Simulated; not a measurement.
# Na2TlGaF6: a kick along a soft mode

The task, for Na2TlGaF6: push the atoms along a low mode and relax.

Computed with an electronic-structure code (DFT PBEsol, scalar-relativistic, plane waves, PAW, unless a step's input says otherwise).

2 further runs of the same task are left out: 2 set aside as unsound or not needed.

## (1) Starting point

The structure is cubic, space group Fm-3m (No. 225). The conventional cell has a = 8.856 Å, b = 8.856 Å, c = 8.856 Å, α = 90.00°, β = 90.00°, γ = 90.00°. Around Na (site symmetry -43m) lie 12 F at 3.15 Å. Tl (site symmetry m-3m) is surrounded by 6 F at 2.53 Å. Around Ga (site symmetry m-3m) lie 6 F at 1.90 Å. Around F (site symmetry 4mm) lie 1 Ga at 1.90 Å and 1 Tl at 2.53 Å.

Coordinates:

```
CELL_PARAMETERS angstrom
0.00000 4.42816 4.42816
4.42816 0.00000 4.42816
4.42816 4.42816 0.00000
ATOMIC_POSITIONS crystal
Na 0.75000 0.75000 0.75000
Na 0.25000 0.25000 0.25000
Tl 0.50000 0.50000 0.50000
Ga 0.00000 0.00000 0.00000
F 0.78592 0.21408 0.21408
F 0.21408 0.21408 0.78592
F 0.21408 0.78592 0.78592
F 0.21408 0.78592 0.21408
F 0.78592 0.21408 0.78592
F 0.78592 0.78592 0.21408
```

It goes back to an entry of the Materials Project, which need not be the stable form.

This cell was relaxed beforehand with the same method: volume 17.37 Å³/atom, gap on the mesh 3.39 eV.

## (2) Zero of energy

Reference values: F = -22799.9837 eV; pressure -0.02 GPa; largest force 0.001 eV/Å; gap on the mesh 3.40 eV. It was computed beforehand with the settings of the runs below.

## (3) Breaking the symmetry

The atoms are moved along a mode of 128i cm⁻¹:

| atom | ux (Å) | uy (Å) | uz (Å) |
| --- | --- | --- | --- |
| Na1 | 0.000 | 0.000 | 0.000 |
| Na2 | 0.000 | 0.000 | 0.000 |
| Tl3 | 0.000 | 0.000 | 0.000 |
| Ga4 | 0.000 | 0.000 | 0.000 |
| F5 | 0.000 | 0.000 | -0.150 |
| F6 | 0.150 | 0.000 | 0.000 |
| F7 | 0.000 | 0.000 | 0.150 |
| F8 | 0.000 | 0.000 | 0.000 |
| F9 | 0.000 | 0.000 | 0.000 |
| F10 | -0.150 | 0.000 | 0.000 |

## (4) Relaxation of the disturbed structure

input.yaml

```yaml
crystal:
  lattice:
    - [0.0, 4.4281556653, 4.4281556653]
    - [4.4281556653, 0.0, 4.4281556653]
    - [4.4281556653, 4.4281556653, 0.0]
  atoms:
    - { symbol: Na, position: [0.75, 0.75, 0.75] }
    - { symbol: Na, position: [0.25, 0.25, 0.25] }
    - { symbol: Tl, position: [0.5, 0.5, 0.5] }
    - { symbol: Ga, position: [0.0, 0.0, 0.0] }
    - { symbol: F, position: [0.7689791413, 0.1971467107, 0.2310208587] }
    - { symbol: F, position: [0.1971467107, 0.2310208587, 0.8028532893] }
    - { symbol: F, position: [0.2310208587, 0.8028532893, 0.7689791413] }
    - { symbol: F, position: [0.2140837847, 0.7859162153, 0.2140837847] }
    - { symbol: F, position: [0.7859162153, 0.2140837847, 0.7859162153] }
    - { symbol: F, position: [0.8028532893, 0.7689791413, 0.1971467107] }
basis:
  ecutwfc: 420
kpoints:
  mp_grid: { grid: [6, 6, 6] }
hamiltonian:
  xc: pbesol
scf:
  occupations: { method: gaussian, width: 0.05 }
output:
  forces: true
  stress: true
  eigenvalues: true
relax:
  adjacent_minimum: "off"
  f_tol: 0.008
  max_steps: 80
  cell: { stress_tol: 0.08 }
```

On the command line:

```sh
$ dft run input.yaml --threads 2 --pin off --max-ram 5120MiB --backend cpu --events-out ev --progress --plain --runs-dir out
```

The program printed:

```text
Warning: RAYON_NUM_THREADS=2 ignored (pool sized by the plan → 2); use --threads N
Engine: dft, x86_64-unknown-linux-gnu
Pseudopotentials: kind: paw
Pseudopotential: Na, paw, valence charge 9, recommended cutoff 420 eV (normal), Na.paw
Pseudopotential: Tl, paw, valence charge 13, recommended cutoff 420 eV (normal), Tl.paw
Pseudopotential: Ga, paw, valence charge 13, recommended cutoff 420 eV (normal), Ga.paw
Pseudopotential: F, paw, valence charge 7, recommended cutoff 420 eV (normal), F.paw
Functional definition: PBEsol
  exchange = pbesol_x
  correlation = pbesol_c
Crystal: 10 atoms, lattice volume = 173.660 Å³
Basis set: ecut = 420 eV, 3479 PW (Γ), exchange–correlation on 90×90×90 points (8 copies of the dense FFT grid, shifted against one another)
Bands: 53, of which v1, the nominal top of the filled ones, is band 43 counted from 1 (42 counted from 0)
Symmetry: 8 space group operations
Space group: I4/m (ITA 87), of the structure as read, at distance tolerance 5.6e-5 Å
k-points: 36 of 216
Non-local potential: Na, projectors of the file, l = 0: 3, l = 1: 2, l = 2: 1
Non-local potential: Tl, projectors of the file, l = 0: 2, l = 1: 2, l = 2: 2, l = 3: 1
Non-local potential: Ga, projectors of the file, l = 0: 2, l = 1: 2, l = 2: 3, l = 3: 1
Non-local potential: F, projectors of the file, l = 0: 2, l = 1: 2, l = 2: 1
PAW form: soft (Blöchl's): semilocal exchange-correlation on the pseudo side does not see the compensation charge
PAW frozen core: Na, regenerated for the run's functional, and the local potential with it (the file was generated under x = pbe(κ = 0.804, μ = 0.2195149727645171), c = pbe(β = 0.06672455060314922))
PAW frozen core: Tl, regenerated for the run's functional, and the local potential with it (the file was generated under x = pbe(κ = 0.804, μ = 0.2195149727645171), c = pbe(β = 0.06672455060314922))
PAW frozen core: Ga, regenerated for the run's functional, and the local potential with it (the file was generated under x = pbe(κ = 0.804, μ = 0.2195149727645171), c = pbe(β = 0.06672455060314922))
PAW frozen core: F, regenerated for the run's functional, and the local potential with it (the file was generated under x = pbe(κ = 0.804, μ = 0.2195149727645171), c = pbe(β = 0.06672455060314922))
PAW one-centre angular grid: Na, 110 points (default); XC on 64 Gauss nodes
PAW one-centre angular grid: Tl, 590 points (default); XC on 64 Gauss nodes
PAW one-centre angular grid: Ga, 590 points (default); XC on 64 Gauss nodes
PAW one-centre angular grid: F, 110 points (default); XC on 64 Gauss nodes
Initial density: superposition of atomic densities (neutral atoms: chi_scale 0, normalization atom), corrected by the library's trained network
Initial wavefunctions: pseudopotential atomic-orbital guess
Functional: x = pbesol(κ = 0.804, μ = 0.12345679012345678), c = pbesol(β = 0.046)
SCF iter   1: F=—  HF=-22800.074004 eV  |F-HF|=—  |Δ(HF+E_count)|=         —  Δρ=1.14e-2  dr2=1.41e-1  ethr=1.77e-3  ⟨swp⟩=6.1  Hψ=7595  notcnv=0  defer=4
preconditioner: auto → Resta (q_TF=auto, 2.427 Å⁻¹)  ε∞=3.0  [insulator: Δε(μ)=3.336 eV  Ē_g=17.908 eV  σ=0.050 eV  W_gap=1.00  n_scr=50 (ndim 8)  ℏωp=25.5 eV  f_vac=0.279  D(μ)=0.00/eV (n_scr^D=0)  ε∞_Penn≈3.0]
SCF iter   2: F=—  HF=-22800.033794 eV  |F-HF|=—  |Δ(HF+E_count)|=   4.02e-2  Δρ=2.57e-3  dr2=4.73e-3  ethr=1.64e-4  ⟨swp⟩=2.0  Hψ=3624  notcnv=0  defer=156
SCF iter   3: F=—  HF=-22800.032824 eV  |F-HF|=—  |Δ(HF+E_count)|=   9.70e-4  Δρ=7.27e-4  dr2=6.12e-4  ethr=5.50e-6  ⟨swp⟩=2.0  Hψ=3011  notcnv=0  defer=156
SCF iter   4: F=—  HF=-22800.032987 eV  |F-HF|=—  |Δ(HF+E_count)|=   1.63e-4  Δρ=2.23e-4  dr2=6.66e-5  ethr=7.12e-7  ⟨swp⟩=2.0  Hψ=2796  notcnv=0  defer=156
SCF iter   5: F=—  HF=-22800.033091 eV  |F-HF|=—  |Δ(HF+E_count)|=   1.04e-4  Δρ=6.20e-5  dr2=9.20e-6  ethr=7.75e-8  ⟨swp⟩=2.0  Hψ=2796  notcnv=0  defer=156
SCF iter   6: F=—  HF=-22800.033099 eV  |F-HF|=—  |Δ(HF+E_count)|=   7.23e-6  Δρ=2.20e-5  dr2=1.01e-6  ethr=1.07e-8  ⟨swp⟩=2.0  Hψ=2796  notcnv=0  defer=156
SCF iter   7: F=-22800.033100 eV  HF=-22800.033100 eV  |F-HF|=2.54e-8  |Δ(HF+E_count)|=   1.45e-6  Δρ=4.70e-6  dr2=3.59e-8  ethr=1.16e-10  ⟨swp⟩=8.2  Hψ=9091  notcnv=0
SCF 1 converged in 7 iterations: F = -22800.033100 eV  dr2 = 3.59e-8
relax step   1: F+E_penalty+E_count = -22800.03310005 eV  Δ(F+E_penalty+E_count) = +0.000e0 eV  max|allowed force component| = 1.592e-1 eV/Å  Δτ_max = 0.0000 Å  P = -0.297 GPa  Ω = 173.660 Å³  (7 SCF iters, dr2 threshold 1.00e-7 eV, accepted)
[... from here on, the SCF cycles and remarks between the steps are left out ...]
relax step   2: F+E_penalty+E_count = -22800.10930792 eV  Δ(F+E_penalty+E_count) = -7.621e-2 eV  max|allowed force component| = 2.416e-1 eV/Å  Δτ_max = 0.0878 Å  P = -0.264 GPa  Ω = 172.675 Å³  energy of the carried Pulay correction = +2.857e-3 eV  (7 SCF iters, dr2 threshold 1.00e-6 eV, accepted)
relax step   3: F+E_penalty+E_count = -22800.35790127 eV  Δ(F+E_penalty+E_count) = -2.486e-1 eV  max|allowed force component| = 3.299e-1 eV/Å  Δτ_max = 0.1950 Å  P = -0.767 GPa  Ω = 170.566 Å³  energy of the carried Pulay correction = +9.034e-3 eV  (8 SCF iters, dr2 threshold 1.00e-6 eV, accepted)
relax step   4: F+E_penalty+E_count = -22800.63102639 eV  Δ(F+E_penalty+E_count) = -2.731e-1 eV  max|allowed force component| = 3.752e-1 eV/Å  Δτ_max = 0.1949 Å  P = -1.608 GPa  Ω = 167.841 Å³  energy of the carried Pulay correction = +1.713e-2 eV  (8 SCF iters, dr2 threshold 1.00e-6 eV, accepted)
relax step   5: F+E_penalty+E_count = -22800.88299148 eV  Δ(F+E_penalty+E_count) = -2.520e-1 eV  max|allowed force component| = 4.634e-1 eV/Å  Δτ_max = 0.1951 Å  P = +0.707 GPa  Ω = 159.799 Å³  energy of the carried Pulay correction = +4.178e-2 eV  (8 SCF iters, dr2 threshold 1.00e-6 eV, accepted)
relax step   6: F+E_penalty+E_count = -22800.82408888 eV  Δ(F+E_penalty+E_count) = +5.890e-2 eV  max|allowed force component| = 6.787e-1 eV/Å  Δτ_max = 0.1952 Å  P = -1.022 GPa  Ω = 156.370 Å³  energy of the carried Pulay correction = +5.266e-2 eV  (8 SCF iters, dr2 threshold 1.00e-6 eV, rejected (line search))
relax step   7: F+E_penalty+E_count = -22800.92988848 eV  Δ(F+E_penalty+E_count) = -4.690e-2 eV  max|allowed force component| = 1.323e-1 eV/Å  Δτ_max = 0.0976 Å  P = -0.203 GPa  Ω = 160.250 Å³  energy of the carried Pulay correction = +4.037e-2 eV  (11 SCF iters, accepted)
relax step   8: F+E_penalty+E_count = -22800.94692668 eV  Δ(F+E_penalty+E_count) = -1.704e-2 eV  max|allowed force component| = 3.570e-2 eV/Å  Δτ_max = 0.0359 Å  P = +0.092 GPa  Ω = 157.633 Å³  energy of the carried Pulay correction = +4.863e-2 eV  (6 SCF iters, dr2 threshold 1.00e-6 eV, accepted)
relax step   9: F+E_penalty+E_count = -22800.94519070 eV  Δ(F+E_penalty+E_count) = +1.736e-3 eV  max|allowed force component| = 1.182e-2 eV/Å  Δτ_max = 0.0101 Å  P = -0.043 GPa  Ω = 158.477 Å³  energy of the carried Pulay correction = +4.595e-2 eV  (6 SCF iters, dr2 threshold 7.96e-8 eV, accepted)
relax step  10: F+E_penalty+E_count = -22800.94575073 eV  Δ(F+E_penalty+E_count) = -5.600e-4 eV  max|allowed force component| = 1.715e-3 eV/Å  Δτ_max = 0.0032 Å  P = -0.003 GPa  Ω = 158.320 Å³  energy of the carried Pulay correction = +4.645e-2 eV  (6 SCF iters, dr2 threshold 8.73e-9 eV, accepted)
relax step  11: F+E_penalty+E_count = -22800.91891095 eV  Δ(F+E_penalty+E_count) = +2.684e-2 eV  max|allowed force component| = 1.736e-3 eV/Å  Δτ_max = 0.0000 Å  P = -0.366 GPa  Ω = 158.320 Å³  stress off target by 3.88e-1 GPa  SCF on the basis re-selected at this cell (its energy is not comparable with the rows above)  (7 SCF iters)
relax step  12: F+E_penalty+E_count = -22800.92455148 eV  Δ(F+E_penalty+E_count) = -5.641e-3 eV  max|allowed force component| = 8.337e-4 eV/Å  Δτ_max = 0.0046 Å  P = +0.018 GPa  Ω = 157.030 Å³  energy of the carried Pulay correction = +4.190e-3 eV  (5 SCF iters, dr2 threshold 3.77e-7 eV, accepted)
relax step  13: F+E_penalty+E_count = -22800.92041226 eV  Δ(F+E_penalty+E_count) = +4.139e-3 eV  max|allowed force component| = 1.062e-3 eV/Å  Δτ_max = 0.0000 Å  P = -0.032 GPa  Ω = 157.030 Å³  stress off target by 4.08e-2 GPa  SCF on the basis re-selected at this cell (its energy is not comparable with the rows above)  (6 SCF iters)
basis re-selected at this cell: Δ(F+E_penalty+E_count) = +4.139e-3 eV, ΔP = -0.050 GPa vs the last step (what re-selecting the basis moved, of the pressure what is left beyond the Pulay correction that the steps carried, after the strain that the cell walked since its last selection, with what the two solves' SCF thresholds leave and, on support functions, any second-order correction that the steps lacked; it is no measure of the basis error at this ecutwfc). This SCF's stress stands 4.08e-2 GPa from its target on what of the cell is left free (relax.cell.stress_tol is 8.00e-2 GPa) and its largest allowed force component is 1.06e-3 eV/Å (relax.f_tol is 8.00e-3 eV/Å): within both
SCF converged after 6 iterations
Free energy (F): -22800.920412 eV
Harris-Foulkes:  -22800.920412 eV  (|F-HF|=6.55e-11)
Internal energy: -22800.920412 eV  (E = F + TS)
E sigma→0 (E₀):  -22800.920412 eV
Fermi energy:    5.080261 eV
--- Per-component energies (eV) ---
  E_band       = -786.767390
  E_kinetic    = 1926.887634
  E_local      = -9755.773959  (includes V_loc(G=0)·N_el)
  E_nonlocal   = 1431.308091
  E_hartree    = 3846.422315
  E_xc         = -844.612796
  E_vxc        = -906.429596  (∫ρ·V_xc dr)
  E_paw        = -13646.012832  (= ΣΔE_a)
  E_vpaw       = -1175.616038  (= ΣTr[D̂ρ^β])
  E_aug_tail   = 0.011924  (compensation charges beyond the density's cutoff)
  E_ewald      = -5760.416075
  E_core_change = 1.265286  (= ΣΔE_core)
  E_smearing   = -0.000000  (= −TS)
  E_closure    = 0.000000  (closes the sum)
  Σ components = -22800.920412   (vs F -22800.920412, Δ=0.00e0)
--- Forces (eV/Å), atoms counted from 1 ---
  atom   1  Na    -0.00000000    -0.00000000     0.00000000
  atom   2  Na     0.00000000     0.00000000    -0.00000000
  atom   3  Tl     0.00000000    -0.00000000    -0.00000000
  atom   4  Ga     0.00000000     0.00000000     0.00000000
  atom   5  F     -0.00031906    -0.00000000     0.00060998
  atom   6  F     -0.00060998    -0.00000000    -0.00031906
  atom   7  F      0.00031906     0.00000000    -0.00060998
  atom   8  F     -0.00000000     0.00106244     0.00000000
  atom   9  F      0.00000000    -0.00106244    -0.00000000
  atom  10  F      0.00060998     0.00000000     0.00031906
  max |Σ_I F_I| component: 2.82e-18 eV/Å
--- Stress (GPa, compression-positive) ---
       -0.040835      -0.000000      -0.000000
       -0.000000      -0.013185       0.000000
        0.000000       0.000000      -0.040835
  P = ⅓ Tr σ = -0.0316 GPa (-0.316 kbar)
--- Band table (eV; the first three rows and the last of 36) ---
  k-point 0: bands = ["-46.8419", "-46.8417", "-19.0223", "-18.9606", "-18.9522", "-18.9522", "-18.9409", "-18.9409", "-18.8648", "-18.5963", "-18.3910", "-18.1478", "-18.1478", "-18.1432", "-9.4218", "-9.4218", "-9.4045", "-9.4019", "-9.3682", "-5.7023", "-5.6783", "-5.6783", "-5.6696", "-5.6600", "-3.7946", "-1.8351", "-1.2529", "-1.2529", "-0.3889", "-0.3889", "-0.2920", "-0.2182", "0.3388", "0.3454", "0.3454", "0.4119", "0.6832", "0.9520", "0.9520", "0.9557", "1.0487", "1.0487", "1.9153", "8.3075", "9.1818", "9.1818", "9.5064", "10.8665", "11.6053", "11.7482", "11.7482", "13.1051", "14.3244"]
[... 3 lines left out ...]
--- Relaxed structure (11 steps of the walk, 10 accepted, 2 SCFs on fresh bases) ---
  F+E_penalty+E_count = -22800.92041226 eV   max|allowed force component| = 1.062e-3 eV/Å   (the final SCF, on the basis selected at the relaxed cell)
  cell:  # Å, volume = 157.0302 Å³
    - [1.5287434617383636e-33, 4.3649020597118495, 4.241205242637744]
    - [4.241205242637744, 3.8215290246716924e-35, 4.241205242637744]
    - [4.241205242637744, 4.3649020597118495, 6.331997804576863e-33]
  atoms:
    - { symbol: Na, position: [0.75, 0.75, 0.75] }
    - { symbol: Na, position: [0.25, 0.25, 0.25] }
    - { symbol: Tl, position: [0.5, 0.5, 0.5] }
    - { symbol: Ga, position: [6.769904297660489e-19, 2.9503561224885773e-19, -5.986407236086759e-19] }
    - { symbol: F, position: [0.6967377835732903, 0.09528229079887518, 0.3032622164267097] }
    - { symbol: F, position: [0.09528229079887504, 0.3032622164267098, 0.9047177092011249] }
    - { symbol: F, position: [0.3032622164267096, 0.9047177092011252, 0.6967377835732904] }
    - { symbol: F, position: [0.21623850697539282, 0.7837614930246072, 0.21623850697539282] }
    - { symbol: F, position: [0.7837614930246072, 0.21623850697539282, 0.7837614930246071] }
    - { symbol: F, position: [0.904717709201125, 0.6967377835732905, 0.09528229079887496] }
```

It took 4.6 min on 2 threads of Intel Xeon at 2.50GHz (Skylake/Cascade Lake), shared host; peak memory 0.68 GiB.

The steps of the relaxation:

| step | energy from step 1 (eV/cell) | largest force component (eV/Å) | pressure (GPa) | volume (Å³) |
| --- | --- | --- | --- | --- |
| 1 | 0.0000 | 0.1592 | -0.30 | 173.66 |
| 2 | -0.0762 | 0.2416 | -0.26 | 172.68 |
| 3 | -0.3248 | 0.3299 | -0.77 | 170.57 |
| 4 | -0.5979 | 0.3752 | -1.61 | 167.84 |
| 5 | -0.8499 | 0.4634 | 0.71 | 159.80 |
| 6 | -0.7910 | 0.6787 | -1.02 | 156.37 |
| 7 | -0.8968 | 0.1323 | -0.20 | 160.25 |
| 8 | -0.9138 | 0.0357 | 0.09 | 157.63 |
| 9 | -0.9121 | 0.0118 | -0.04 | 158.48 |
| 10 | -0.9127 | 0.0017 | 0.00 | 158.32 |
| 11 | -0.8858 | 0.0017 | -0.37 | 158.32 |
| 12 | -0.8915 | 0.0008 | 0.02 | 157.03 |
| 13 | -0.8873 | 0.0011 | -0.03 | 157.03 |

Step 1 is the start. Steps 11, 13 each repeat the geometry before them on a plane-wave basis chosen anew, so the energy can jump there without any move. Step 6 was tried and not accepted.

Lengths and angles in the start's conventional setting:

|  | before | after | change |
| --- | --- | --- | --- |
| a (Å) | 6.262 | 5.998 | -4.2 % |
| b (Å) | 6.262 | 5.998 | -4.2 % |
| c (Å) | 8.856 | 8.730 | -1.4 % |
| volume (Å³/atom) | 17.37 | 15.70 | -9.6 % |
| shortest distance (Å) | 1.896 | 1.888 | -0.4 % |
| space group (0.01 Å) | I4/m | I4/m | same |

The run keeps the 8 symmetry operations of the start, so it could not have lowered the symmetry.

## (5) The disturbance

The atoms are moved along a mode of 109i cm⁻¹:

| atom | ux (Å) | uy (Å) | uz (Å) |
| --- | --- | --- | --- |
| Na1 | 0.106 | 0.106 | 0.000 |
| Na2 | 0.106 | 0.106 | 0.000 |
| Tl3 | 0.001 | 0.001 | 0.000 |
| Ga4 | -0.015 | -0.015 | 0.000 |
| F5 | -0.020 | -0.044 | 0.000 |
| F6 | -0.044 | -0.044 | 0.000 |
| F7 | -0.020 | -0.044 | 0.000 |
| F8 | -0.044 | -0.020 | 0.000 |
| F9 | -0.044 | -0.020 | 0.000 |
| F10 | -0.044 | -0.044 | 0.000 |

(Continued in part 2 of 2.)
